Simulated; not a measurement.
# BAs: response to strain

BAs is deformed so: zz strain of +1 %. What stress and forces result, by LAPW, PAW and all-electron datasets made for the crystal?

Computed with an electronic-structure code (DFT PBE, scalar-relativistic, unless a step's input says otherwise).

## (1) The starting structure

Symmetry: F-43m, No. 216, cubic system. The conventional cell has a = 4.777 Å, b = 4.777 Å, c = 4.777 Å, α = 90.00°, β = 90.00°, γ = 90.00°. B (site symmetry -43m) is surrounded by 4 As at 2.07 Å. Around As (site symmetry -43m) lie 4 B at 2.07 Å.

As a file:

```cif
data_structure
_symmetry_space_group_name_H-M 'F-43m'
_symmetry_Int_Tables_number 216
_cell_length_a 4.7770
_cell_length_b 4.7770
_cell_length_c 4.7770
_cell_angle_alpha 90.000
_cell_angle_beta 90.000
_cell_angle_gamma 90.000
_cell_volume 109.01
loop_
_atom_site_label
_atom_site_type_symbol
_atom_site_symmetry_multiplicity
_atom_site_Wyckoff_symbol
_atom_site_fract_x
_atom_site_fract_y
_atom_site_fract_z
_atom_site_occupancy
B1 B 4 a 0.00000 0.00000 0.00000 1
As1 As 4 c 0.25000 0.25000 0.25000 1
```

The file gives the conventional cell by its symmetry; the runs use the cell typed in the input.

Atoms are numbered in the order of the input: B1, As2.

## (2) After the deformation

Space group F-43m before, I-4m2 after.

## (3) Full-potential LAPW

Input file input.yaml:

```yaml
crystal:
  lattice:
    - [0.0, 2.3885, 2.412385]
    - [2.3885, 0.0, 2.412385]
    - [2.3885, 2.3885, 0.0]
  atoms:
    - { symbol: B, position: [0.0, 0.0, 0.0] }
    - { symbol: As, position: [0.75, 0.75, 0.75] }
kpoints:
  mp_grid: { grid: [15, 15, 15] }
  band_path:
    path:
      - [0.0, 0.0, 0.0]
      - [0.5, 0.0, 0.5]
      - [0.75, 0.25, 0.5]
      - [0.5, 0.5, 0.5]
      - [0.0, 0.0, 0.0]
      - [0.5, 0.5, 0.0]
      - [0.6274629938, 0.6274629938, 0.2549259876]
      - [0.3725370062, 0.3725370062, 0.7450740124]
      - [0.0, 0.0, 0.0]
    npoints: 5
scf:
  occupations: { method: fermi_dirac, width: 0.03 }
hamiltonian:
  xc: pbe
  pseudopotentials: { kind: all_electron, lapw: { basis_error: 0.00025 } }
output:
  forces: true
  stress: true
  eigenvalues: true
```

Command:

```bash
$ dft run input.yaml --threads 1 --pin off --max-ram 3072MiB --backend cpu --events-out ev --progress --plain --runs-dir out
```

Output, shortened:

```text
LAPW: plane waves up to 9.859 Å⁻¹, error target 2.5e-4 eV per atom; small_component_spin mean_spin; B in spheres of 0.863 Å, 5 of its electrons in bands, Dirac shells []; As in spheres of 1.212 Å, 23 of its electrons in bands, Dirac shells []
[...]
Pseudopotentials: kind: all_electron
Pseudopotential: B, LAPW, valence charge 5, Koelling and Harmon's equation, gaussian nucleus
Pseudopotential: As, LAPW, valence charge 23, Koelling and Harmon's equation, gaussian nucleus
Functional definition: PBE
[...]
Crystal: 2 atoms, lattice volume = 27.525 Å³
Basis set: ecut = 370.3199762697328 eV, 459 PW (Γ), exchange–correlation at level 2
Bands: 18, of which v1, the nominal top of the filled ones, is band 14 counted from 1 (13 counted from 0)
Symmetry: 8 space group operations
Space group: I-4m2 (ITA 119), of the structure as read, at distance tolerance 3.0e-5 Å
k-points: 288 of 3375 (time reversal used)
[...]
SCF iter   1: F=—  HF=-62200.771348 eV  |F-HF|=—  |Δ(HF+E_count)|=         —  Δρ=7.02e-2  dr2=1.79e0  ethr=6.39e-3  ⟨swp⟩=2.0  Hψ=34403  notcnv=0
[...]
the basis was enlarged: its passes take 263.8 KiB over the memory plan, 1 of 1 planned eigensolver slots
[...]
SCF iter   7: F=-62200.170792 eV  HF=-62200.170792 eV  |F-HF|=1.51e-8  |Δ(HF+E_count)|=   1.69e-6  Δρ=6.65e-6  dr2=1.04e-8  ethr=4.09e-9  ⟨swp⟩=3.0  Hψ=14627  notcnv=0
[...]
NSCF: frozen V_eff on 41 k-points
SCF converged after 7 iterations
Free energy (F): -62200.170792 eV
[...]
E sigma→0 (E₀):  -62200.170792 eV
Fermi energy:    12.143520 eV
[...]
--- Forces (eV/Å), atoms counted from 1 ---
  atom   1  B      0.00000000    -0.00000000     0.00000000
  atom   2  As    -0.00000000     0.00000000    -0.00000000
[...]
--- Stress (GPa, compression-positive) ---
        2.032949      -0.000000      -0.000000
       -0.000000       2.032949      -0.000000
       -0.000000      -0.000000      -0.042804
  P = ⅓ Tr σ = 1.3410 GPa (13.410 kbar)
--- Band table (eV; the first three rows and the last of 288) ---
  k-point 0: bands = ["-173.8160", "-162.2299", "-117.1900", "-117.1900", "-117.1885", "-24.2534", "-24.2520", "-24.2520", "-24.2318", "-24.2309", "-3.7475", "11.4954", "11.5925", "11.5925", "14.8112", "14.8112", "14.8753", "16.1174"]
[...]
```

Run time: 70 s. Hardware: 1 thread of Arm Neoverse V2, shared host; peak memory 0.68 GiB.

Read from it: pressure 1.34 GPa; gap 1.12 eV, indirect from Γ to Γ–X.

## (4) Frozen-core PAW

Input file input.yaml:

```yaml
crystal:
  lattice:
    - [0.0, 2.3885, 2.412385]
    - [2.3885, 0.0, 2.412385]
    - [2.3885, 2.3885, 0.0]
  atoms:
    - { symbol: B, position: [0.0, 0.0, 0.0] }
    - { symbol: As, position: [0.75, 0.75, 0.75] }
kpoints:
  mp_grid: { grid: [15, 15, 15] }
scf:
  occupations: { method: fermi_dirac, width: 0.03 }
hamiltonian:
  xc: pbe
  pseudopotentials: { kind: paw }
output:
  forces: true
  stress: true
  eigenvalues: true
  efg: { contact_densities: true }
```

Command:

```bash
$ dft run input.yaml --threads 1 --pin off --max-ram 3072MiB --backend cpu --events-out ev --progress --plain --runs-dir out
```

Output:

```text
Engine: dft
Pseudopotentials: kind: paw
Pseudopotential: B, paw, valence charge 3, recommended cutoff 420 eV (normal)
Pseudopotential: As, paw, valence charge 15, recommended cutoff 420 eV (normal)
Functional definition: PBE
  parameter kappa = 0.804
  parameter beta = 0.06672455060314922
  exchange = pbe_x(kappa = kappa, mu = beta*pi^2/3)
  correlation = pbe_c(beta = beta)
Crystal: 2 atoms, lattice volume = 27.525 Å³
Basis set: ecut = 420 eV, 533 PW (Γ), exchange–correlation on 48×48×48 points (8 copies of the dense FFT grid, shifted against one another)
Bands: 13, of which v1, the nominal top of the filled ones, is band 9 counted from 1 (8 counted from 0)
Symmetry: 8 space group operations
Space group: I-4m2 (ITA 119), of the structure as read, at distance tolerance 3.0e-5 Å
k-points: 288 of 3375 (time reversal used)
Non-local potential: B, projectors of the file, l = 0: 2, l = 1: 2, l = 2: 1
Non-local potential: As, projectors of the file, l = 0: 2, l = 1: 2, l = 2: 3, l = 3: 1
PAW form: soft (Blöchl's): semilocal exchange-correlation on the pseudo side does not see the compensation charge
PAW one-centre angular grid: B, 110 points (default); XC on 64 Gauss nodes
PAW one-centre angular grid: As, 590 points (default); XC on 64 Gauss nodes
Initial density: superposition of atomic densities (neutral atoms: chi_scale 0, normalization atom), corrected by the library's trained network
Initial wavefunctions: pseudopotential atomic-orbital guess
Functional: x = pbe(κ = 0.804, μ = 0.2195149727645171), c = pbe(β = 0.06672455060314922)
SCF iter   1: F=—  HF=-5012.102892 eV  |F-HF|=—  |Δ(HF+E_count)|=         —  Δρ=7.65e-4  dr2=8.83e-5  ethr=1.77e-3  ⟨swp⟩=5.9  Hψ=21169  notcnv=0
preconditioner: auto → none  [insulator: Δε(μ)=1.120 eV  Ē_g=12.334 eV  σ=0.030 eV  W_gap=1.00  n_scr=8 (ndim 8)  ℏωp=20.0 eV  f_vac=0.001  D(μ)=0.00/eV (n_scr^D=0)  ε∞_Penn≈3.6]
SCF iter   2: F=—  HF=-5012.102954 eV  |F-HF|=—  |Δ(HF+E_count)|=   6.23e-5  Δρ=4.32e-4  dr2=3.04e-5  ethr=4.91e-7  ⟨swp⟩=2.9  Hψ=9161  notcnv=0
SCF iter   3: F=—  HF=-5012.102976 eV  |F-HF|=—  |Δ(HF+E_count)|=   2.19e-5  Δρ=2.40e-4  dr2=4.88e-6  ethr=1.69e-7  ⟨swp⟩=2.4  Hψ=5987  notcnv=0
SCF iter   4: F=—  HF=-5012.103000 eV  |F-HF|=—  |Δ(HF+E_count)|=   2.36e-5  Δρ=4.71e-5  dr2=7.71e-7  ethr=2.71e-8  ⟨swp⟩=2.1  Hψ=6243  notcnv=0
iter 5 did not close the SCF: its close was put off for the readings that it lacked (scf_convergence_deferred on its scf_iter line)
SCF iter   5: F=-5012.103000 eV  HF=-5012.103000 eV  |F-HF|=3.88e-8  |Δ(HF+E_count)|=   1.94e-7  Δρ=1.38e-5  dr2=5.88e-8  ethr=4.28e-9  ⟨swp⟩=2.0  Hψ=6283  notcnv=0
SCF iter   6: F=-5012.103000 eV  HF=-5012.103000 eV  |F-HF|=1.08e-8  |Δ(HF+E_count)|=   4.83e-9  Δρ=5.45e-6  dr2=7.56e-9  ethr=3.27e-10  ⟨swp⟩=2.7  Hψ=12087  notcnv=0
SCF 1 converged in 6 iterations: F = -5012.103000 eV  dr2 = 7.56e-9
SCF converged after 6 iterations
Free energy (F): -5012.103000 eV
Harris-Foulkes:  -5012.103000 eV  (|F-HF|=1.08e-8)
Internal energy: -5012.103000 eV  (E = F + TS)
E sigma→0 (E₀):  -5012.103000 eV
Fermi energy:    11.549597 eV
--- Per-component energies (eV) ---
  E_band       = -212.677234
  E_kinetic    = 151.637564
  E_local      = -1702.617836  (includes V_loc(G=0)·N_el)
  E_nonlocal   = -657.809781
  E_hartree    = 943.314187
  E_xc         = -111.270942
  E_vxc        = -117.451196  (∫ρ·V_xc dr)
  E_paw        = -1915.286315  (= ΣΔE_a)
  E_vpaw       = 226.939226  (= ΣTr[D̂ρ^β])
  E_aug_tail   = 0.000007  (compensation charges beyond the density's cutoff)
  E_ewald      = -1720.069884
  E_smearing   = -0.000000  (= −TS)
  E_closure    = 0.000000  (closes the sum)
  Σ components = -5012.103000   (vs F -5012.103000, Δ=0.00e0)
--- Forces (eV/Å), atoms counted from 1 ---
  atom   1  B      0.00000000     0.00000000     0.00000000
  atom   2  As     0.00000000     0.00000000     0.00000000
  max |Σ_I F_I| component: 3.96e-16 eV/Å
--- Stress (GPa, compression-positive) ---
        2.069628       0.000000      -0.000000
       -0.000000       2.069628      -0.000000
       -0.000000      -0.000000      -0.003945
  P = ⅓ Tr σ = 1.3784 GPa (13.784 kbar)
--- PAW observables at the nuclei: V_zz in 10²¹ V/m², potentials from the cell's mean, atoms counted from 1 ---
  atom   1  B  V_zz =    +0.010439   η = 0.0000   by run symmetry: allowed
            electrostatic potential = -326.598113 V   contact ρ = 486.299789 e/Å³
  atom   2  As V_zz =    +0.112851   η = 0.0000   by run symmetry: allowed
            electrostatic potential = -4516.129828 V   contact ρ = 235481.182856 e/Å³
--- Band table (eV; the first three rows and the last of 288) ---
  k-point 0: bands = ["-24.8315", "-24.8301", "-24.8301", "-24.8096", "-24.8086", "-4.3455", "10.9027", "10.9998", "10.9998", "14.2153", "14.2153", "14.2795", "15.5137"]
  k-point 1: bands = ["-24.8313", "-24.8299", "-24.8297", "-24.8096", "-24.8086", "-4.2730", "10.2559", "10.7936", "10.8574", "14.3429", "14.4055", "14.4583", "15.9369"]
  k-point 2: bands = ["-24.8306", "-24.8293", "-24.8288", "-24.8095", "-24.8085", "-4.0570", "8.8182", "10.4514", "10.5244", "14.3019", "14.8540", "14.8881", "16.9651"]
  k-point 287: bands = ["-24.8359", "-24.8154", "-24.8152", "-24.8138", "-24.8043", "-0.2547", "2.4833", "6.7088", "7.0398", "12.5451", "12.9353", "22.0550", "22.0704"]
```

Run time: 8.3 s. Hardware: 1 thread of Arm Neoverse V2, shared host; peak memory 0.42 GiB.

Read from it: pressure 1.38 GPa; gap on the k mesh 1.12 eV (an odd mesh misses the zone boundary); Vzz B1 0.01 (η = 0.00), As2 0.11 (η = 0.00) (10²¹ V/m²).

## (5) All-electron PAW on datasets made for the crystal

Edit input.yaml of step 4 so:

```diff
@@ -14,3 +14,3 @@
   xc: pbe
-  pseudopotentials: { kind: paw }
+  pseudopotentials: { kind: all_electron, datasets: crystal }
 output:
```

Command:

```bash
$ dft run input.yaml --threads 1 --pin off --max-ram 3072MiB --backend cpu --events-out ev --progress --plain --runs-dir out
```

Output, shortened:

```text
[...]
Pseudopotentials: kind: all_electron
Pseudopotential: B, paw, valence charge 3, recommended cutoff 240 eV (normal), Koelling and Harmon's equation, gaussian nucleus
Pseudopotential: As, paw, valence charge 15, recommended cutoff 240 eV (normal), Koelling and Harmon's equation, gaussian nucleus
Functional definition: PBE
[...]
Crystal: 2 atoms, lattice volume = 27.525 Å³
Basis set: ecut = 240 eV, 259 PW (Γ), exchange–correlation on 40×40×40 points (8 copies of the dense FFT grid, shifted against one another)
Bands: 8, of which v1, the nominal top of the filled ones, is band 4 counted from 1 (3 counted from 0)
Symmetry: 8 space group operations
Space group: I-4m2 (ITA 119), of the structure as read, at distance tolerance 3.0e-5 Å
k-points: 288 of 3375 (time reversal used)
[...]
--- Forces (eV/Å), atoms counted from 1 ---
  atom   1  B      0.00000000    -0.00000000     0.00000000
  atom   2  As    -0.00000000    -0.00000000     0.00000000
[...]
--- Stress (GPa, compression-positive) ---
        2.032029      -0.000000      -0.000000
        0.000000       2.032029      -0.000000
       -0.000000      -0.000000      -0.043462
  P = ⅓ Tr σ = 1.3402 GPa (13.402 kbar)
  It holds what live shells' own plane waves past their cutoff add
--- PAW observables at the nuclei: V_zz in 10²¹ V/m², potentials from the cell's mean, atoms counted from 1 ---
  atom   1  B  V_zz =    +0.009570   η = 0.0000   by run symmetry: allowed
            electrostatic potential = -326.668220 V   contact ρ = 486.322261 e/Å³
  atom   2  As V_zz =    +0.108291   η = 0.0000   by run symmetry: allowed
            electrostatic potential = -4516.018542 V   contact ρ = 235552.488158 e/Å³
--- Band table (eV; the first three rows and the last of 288) ---
  k-point 0: bands = ["-3.7475", "11.4954", "11.5925", "11.5925", "14.8112", "14.8112"]
[...]
```

Wall time 15 s (1 thread of Arm Neoverse V2, shared host); peak memory 0.53 GiB.

In short: pressure 1.34 GPa; gap on the k mesh 1.12 eV (an odd mesh misses the zone boundary); Vzz B1 0.01 (η = 0.00), As2 0.11 (η = 0.00) (10²¹ V/m²).

## (6) Stress and forces compared

Stress (GPa, compression positive):

| method | xx | yy | zz | yz | xz | xy |
| --- | --- | --- | --- | --- | --- | --- |
| LAPW | 2.03 | 2.03 | -0.04 | 0.00 | 0.00 | 0.00 |
| PAW | 2.07 | 2.07 | 0.00 | 0.00 | 0.00 | 0.00 |
| crystal datasets | 2.03 | 2.03 | -0.04 | 0.00 | 0.00 | 0.00 |

| method | pressure (GPa) | gap on the k mesh (eV) | Vzz B1 (10²¹ V/m²) | Vzz As2 (10²¹ V/m²) | SCF cycles, all passes |
| --- | --- | --- | --- | --- | --- |
| LAPW | 1.34 | 1.12 | – | – | 7 |
| PAW | 1.38 | 1.12 | 0.01 | 0.11 | 6 |
| crystal datasets | 1.34 | 1.12 | 0.01 | 0.11 | 7 |

## (7) Summary of results

```
                                 quantity                                           value
                                 pressure  LAPW 1.34, PAW 1.38, crystal datasets 1.34 GPa
largest shear or deviatoric stress (LAPW)                                        1.38 GPa
```

In words: The largest part of the stress beyond the pressure is 1.38 GPa in size, in the zz component; the atoms are carried along and not relaxed. No run of the undeformed cell stands beside it, so the pressure holds what the given cell had before the change. PAW: stress within 0.04 GPa of LAPW. Crystal datasets: stress within 0.01 GPa of LAPW.
